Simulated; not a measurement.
# C₄H₁₀F₃NSi: single points with varied inputs, part 2 of 2

Gaussian basis; the settings change from run to run. The steps go on from the part before.

## Step 8: wB97M-V/6-31G

Options: charge +1, multiplicity 2, restricted open-shell orbitals, atoms shaken by 0.03 Å, high accuracy.

File in.yaml:

```yaml
crystal:
  periodic: [false, false, false]
  atoms:
    - {symbol: C, position_ang: [1.083107, -0.055714, -1.416767]}
    - {symbol: C, position_ang: [0.426259, -0.273198, -0.046152]}
    - {symbol: C, position_ang: [1.597902, -0.498115, 0.986322]}
    - {symbol: C, position_ang: [-0.601180, -1.314722, -0.088116]}
    - {symbol: N, position_ang: [-0.266245, 1.002592, 0.439429]}
    - {symbol: Si, position_ang: [-1.888616, 1.431643, 0.367286]}
    - {symbol: F, position_ang: [-2.678532, 1.156132, -0.990488]}
    - {symbol: F, position_ang: [-2.700890, 0.521359, 1.463129]}
    - {symbol: F, position_ang: [-1.971505, 2.890444, 0.702650]}
    - {symbol: H, position_ang: [1.785103, 0.719051, -1.477575]}
    - {symbol: H, position_ang: [0.194048, 0.070848, -2.178526]}
    - {symbol: H, position_ang: [1.575092, -1.002301, -1.740230]}
    - {symbol: H, position_ang: [2.217614, 0.376035, 0.955291]}
    - {symbol: H, position_ang: [2.077860, -1.375081, 0.718772]}
    - {symbol: H, position_ang: [1.131194, -0.628080, 1.982686]}
    - {symbol: H, position_ang: [-1.422536, -1.216995, -0.714438]}
    - {symbol: H, position_ang: [-1.023726, -1.516214, 0.981076]}
    - {symbol: H, position_ang: [-0.045805, -2.251209, -0.341123]}
    - {symbol: H, position_ang: [0.349453, 1.819361, 0.474178]}
basis:
  gaussian: {orbitals: 6-31G}
total_charge: 1
magnetization: {spin_polarized: false, initial_magnetization: 1}
hamiltonian: {xc: {name: wB97M-V}}
accuracy: high
output: {forces: true}
```

Started as:

```console
dft run in.yaml --threads 5 --pin off --events-out ev --progress --plain --max-ram 66560MiB --backend cpu
```

Log (excerpt; [...] marks lines left out):

```text
Functional definition: wB97M-V
  name "wB97M-V"
  cite "Mardirossian & Head-Gordon, J. Chem. Phys. 144, 214110 (2016) doi:10.1063/1.4952647"
  cite "Becke, J. Chem. Phys. 107, 8554 (1997) doi:10.1063/1.475007"
  cite "Vydrov & Van Voorhis, J. Chem. Phys. 133, 244103 (2010) doi:10.1063/1.3521275"
  # Of w^i u^j: cxij and so on, Table III.
[...]
  gx(w, u) = 1 - cx + cx01*u + cx10*w
  gss(w, u) = css00 + css04*u^4 + css10*w + css20*w^2 + css43*w^4*u^3
  gos(w, u) = cos00 + cos10*w + (cos20 + cos21*u)*w^2 + (cos60 + cos61*u)*w^6
[...]
      + integral(e_c_pw_mod_opposite_spin*gos(b97_w_opposite, b97_u_opposite)) + vv10(b, c)
2780 factors; integrals over basis functions are off by at most 6.8e-9 eV
553 factors; integrals over basis functions are off by at most 2.2e-9 eV
[...]
Atom 9 at     1.785103     0.719051    -1.477575 Å, force     0.981899     1.407722    -0.042027 eV/Å
Atom 10 at     0.194048     0.070848    -2.178526 Å, force     1.826400     0.146312     1.217187 eV/Å
Atom 11 at     1.575092    -1.002301    -1.740230 Å, force    -0.225993     0.454057     0.575925 eV/Å
Atom 12 at     2.217614     0.376035     0.955291 Å, force     0.763689     0.292812     0.173891 eV/Å
Atom 13 at     2.077860    -1.375081     0.718772 Å, force     1.276308    -1.793199    -0.706336 eV/Å
Atom 14 at     1.131194    -0.628080     1.982686 Å, force     0.445567     0.109859    -0.337951 eV/Å
Atom 15 at    -1.422536    -1.216995    -0.714438 Å, force    -1.480558     0.524351    -1.699739 eV/Å
Atom 16 at    -1.023726    -1.516214     0.981076 Å, force     0.661474     0.344091    -1.700562 eV/Å
Atom 17 at    -0.045805    -2.251209    -0.341123 Å, force    -0.759757     0.361033    -0.028131 eV/Å
Atom 18 at     0.349453     1.819361     0.474178 Å, force     0.568169     0.010253     0.420265 eV/Å
Dipole moment:     1.571254    -0.382127    -0.206985 e Å
```

Wall time 66 s (5 threads of AMD EPYC 7R13, shared host); peak memory 2.1 GiB.

Largest force 7.592 eV/Å.

## Step 9: LC-wPBE/STO-3G

Options: finite nuclei, high accuracy.

File in.yaml:

```yaml
crystal:
  periodic: [false, false, false]
  atoms:
    - {symbol: C, position_ang: [1.026953, -0.072718, -1.444196]}
    - {symbol: C, position_ang: [0.439172, -0.213465, -0.042365]}
    - {symbol: C, position_ang: [1.550086, -0.478855, 0.967363]}
    - {symbol: C, position_ang: [-0.564155, -1.359058, -0.015671]}
    - {symbol: N, position_ang: [-0.241639, 1.030365, 0.331432]}
    - {symbol: Si, position_ang: [-1.873895, 1.382755, 0.378901]}
    - {symbol: F, position_ang: [-2.648878, 1.105835, -0.970931]}
    - {symbol: F, position_ang: [-2.683267, 0.574710, 1.467145]}
    - {symbol: F, position_ang: [-2.019826, 2.917457, 0.712989]}
    - {symbol: H, position_ang: [1.734709, 0.759782, -1.484075]}
    - {symbol: H, position_ang: [0.236097, 0.118797, -2.172456]}
    - {symbol: H, position_ang: [1.558582, -0.980801, -1.739318]}
    - {symbol: H, position_ang: [2.270018, 0.344769, 0.976781]}
    - {symbol: H, position_ang: [2.093009, -1.392907, 0.716327]}
    - {symbol: H, position_ang: [1.137107, -0.582718, 1.972616]}
    - {symbol: H, position_ang: [-1.373966, -1.196841, -0.733128]}
    - {symbol: H, position_ang: [-0.996798, -1.481597, 0.979501]}
    - {symbol: H, position_ang: [-0.069924, -2.292697, -0.288901]}
    - {symbol: H, position_ang: [0.384715, 1.813185, 0.444489]}
basis:
  gaussian: {orbitals: STO-3G, nuclear_model: gaussian}
hamiltonian: {xc: {name: LC-wPBE}}
accuracy: high
```

Same command.

Log (excerpt; [...] marks lines left out):

```text
Functional definition: LC-wPBE
  name "LC-wPBE"
  cite "Vydrov & Scuseria, J. Chem. Phys. 125, 234109 (2006) doi:10.1063/1.2409292"
  cite "Heyd & Scuseria, J. Chem. Phys. 120, 7274 (2004) doi:10.1063/1.1668634"
  cite "Ernzerhof & Perdew, J. Chem. Phys. 109, 3313 (1998) doi:10.1063/1.476928"
  cite "Perdew, Burke & Ernzerhof, Phys. Rev. Lett. 77, 3865 (1996) doi:10.1103/PhysRevLett.77.3865"
  parent pbe
[...]
1432 factors; integrals over basis functions are off by at most 2.3e-8 eV
552 factors; integrals over basis functions are off by at most 1.3e-9 eV
[...]
mean field -21540.32907148 eV, -791.5924928174 hartree, gradient 2.2e-8 eV, S^2 0.000000; 0 other end points of the search recorded, 0 dependent functions left out
reference -21540.32907148 eV, -791.5924928174 hartree; 41, 41 occupied and 18, 18 virtual orbitals, 1432 factors
Total energy: -21540.32907148 eV, -791.5924928174 hartree
```

Run time: 2.7 s. Hardware: 5 threads of AMD EPYC 7R13, shared host.

## Step 10: PBE/def2-TZVPP

Set apart from the defaults: a point charge of 2.00 e beside it, D4 dispersion.

in.yaml: that of step 9 with these lines changed.

```diff
@@ -23,4 +23,4 @@
 basis:
-  gaussian: {orbitals: STO-3G, nuclear_model: gaussian}
-hamiltonian: {xc: {name: LC-wPBE}}
-accuracy: high
+  gaussian: {orbitals: def2-TZVPP, point_charges: [{charge: 2.00, position_ang: [7.238, -0.268, -0.168]}]}
+hamiltonian: {xc: {name: PBE}, dispersion: d4}
+output: {forces: true}
```

Started as:

```console
dft run in.yaml --threads 5 --pin off --events-out ev --progress --plain --max-ram 66560MiB --backend cuda --devices 0, --max-vram 37GiB
```

Log:

```text
Functional definition: PBE
  name "PBE"
  cite "Perdew, Burke & Ernzerhof, Phys. Rev. Lett. 77, 3865 (1996) doi:10.1103/PhysRevLett.77.3865"
  parent pbe
  parameter kappa = 0.804
  parameter beta = 0.06672455060314922
  exchange = pbe_x(kappa = kappa, mu = beta*pi^2/3)
  correlation = pbe_c(beta = beta)
2221 factors; their error is unknown
mean field evaluation 1: about -21797.2319 eV, gradient 1.1e2 eV
mean field evaluation 2: about -21738.3083 eV, gradient 1.9e2 eV
mean field evaluation 4: about -21822.3051 eV, gradient 1.7e1 eV
mean field evaluation 8: about -21822.8229 eV, gradient 2.2e-1 eV
mean field evaluation 16: about -21822.7824 eV, gradient 2.3e-2 eV
mean field -21822.78241852 eV, -801.9724618674 hartree, gradient 1.3e-5 eV, S^2 0.000000; 0 other end points of the search recorded, 0 dependent functions left out
the calculation of the forces begins
reference -21822.78246948 eV, -801.9724637401 hartree; 41, 41 occupied and 389, 389 virtual orbitals, 2221 factors
Total energy: -21823.29498093 eV, -801.9912981887 hartree
Atom 0 at     1.026953    -0.072718    -1.444196 Å, force     0.023545    -0.047940    -0.055786 eV/Å
Atom 1 at     0.439172    -0.213465    -0.042365 Å, force    -0.199234     0.168206    -0.043146 eV/Å
Atom 2 at     1.550086    -0.478855     0.967363 Å, force     0.027963    -0.090704     0.112680 eV/Å
Atom 3 at    -0.564155    -1.359058    -0.015671 Å, force     0.006615    -0.093785     0.017006 eV/Å
Atom 4 at    -0.241639     1.030365     0.331432 Å, force     0.579517    -0.274124     0.020104 eV/Å
Atom 5 at    -1.873895     1.382755     0.378901 Å, force    -0.708343     0.196337     0.066231 eV/Å
Atom 6 at    -2.648878     1.105835    -0.970931 Å, force    -0.096806    -0.165643    -0.551840 eV/Å
Atom 7 at    -2.683267     0.574710     1.467145 Å, force    -0.116776    -0.370703     0.416268 eV/Å
Atom 8 at    -2.019826     2.917457     0.712989 Å, force     0.138627     0.532140     0.111604 eV/Å
Atom 9 at     1.734709     0.759782    -1.484075 Å, force     0.142118     0.287094    -0.025953 eV/Å
Atom 10 at     0.236097     0.118797    -2.172456 Å, force    -0.082377     0.036662    -0.141681 eV/Å
Atom 11 at     1.558582    -0.980801    -1.739318 Å, force     0.083552    -0.268187    -0.122613 eV/Å
Atom 12 at     2.270018     0.344769     0.976781 Å, force     0.173921     0.342354     0.028420 eV/Å
Atom 13 at     2.093009    -1.392907     0.716327 Å, force     0.094648    -0.325444    -0.055190 eV/Å
Atom 14 at     1.137107    -0.582718     1.972616 Å, force    -0.023392    -0.016605     0.190770 eV/Å
Atom 15 at    -1.373966    -1.196841    -0.733128 Å, force    -0.124375     0.027767    -0.103821 eV/Å
Atom 16 at    -0.996798    -1.481597     0.979501 Å, force    -0.095208    -0.023001     0.161828 eV/Å
Atom 17 at    -0.069924    -2.292697    -0.288901 Å, force     0.064826    -0.219962    -0.061835 eV/Å
Atom 18 at     0.384715     1.813185     0.444489 Å, force     0.152298     0.309127     0.031241 eV/Å
Dipole moment:     0.119289    -0.189636    -0.054787 e Å
```

Wall time 15 s (1 × H100 (card shared with other runs) with 5 threads of AMD EPYC 7R13, shared host).

Largest force 0.738 eV/Å, dipole 1.11 D.

## Step 11: The runs in one table

| level | charge | multiplicity | geometry | functions | energy (eV) | time |
| --- | --- | --- | --- | --- | --- | --- |
| HSE06/def2-SVPD | 0 | 3 | relaxed | 273 | -21799.035 | 27 s |
| r2SCAN0/def2-mTZVPP | 0 | 1 | relaxed | 249 | -21832.919 | 5.5 s |
| wB97X-V/6-31G* | 0 | 3 | relaxed, point charge | 159 | -21822.292 | 17 s |
| wPBEh/def2-mTZVPP | 0 | 1 | shaken | 249 | -21816.613 | 17 s |
| r2SCANh/def2-TZVPD | 0 | 3 | scaled | 438 | -21813.580 | 21 s |
| r2SCAN/def2-SVPD | 1 | 2 | shaken | 273 | -21802.508 | 22 s |
| wB97M-V/6-31G | 1 | 2 | shaken | 105 | -21813.475 | 66 s |
| LC-wPBE/STO-3G | 0 | 1 | relaxed | 59 | -21540.329 | 2.7 s |
| PBE/def2-TZVPP | 0 | 1 | relaxed, point charge | 430 | -21823.295 | 15 s |

## Step 12: Results

The summary covers parts 1 to 2.

| quantity | value |
| --- | --- |
| runs | 9 |
| quickest | LC-wPBE/STO-3G, 2.7 s |
| slowest | wB97M-V/6-31G, 66 s |
| spread of total energies, same state and geometry | 292.6 eV |

In words: Run time spans a factor of 25, from LC-wPBE/STO-3G to wB97M-V/6-31G. The jobs differ in tasks and options as well as level. Total energies at one charge and spin differ by 293 eV between levels, so only differences within one level mean anything. At the PBE0-D4/def2-TZVP geometry and in the same state, runs without warnings or point charges leave forces up to 0.16 eV/Å (r2SCAN0/def2-mTZVPP).
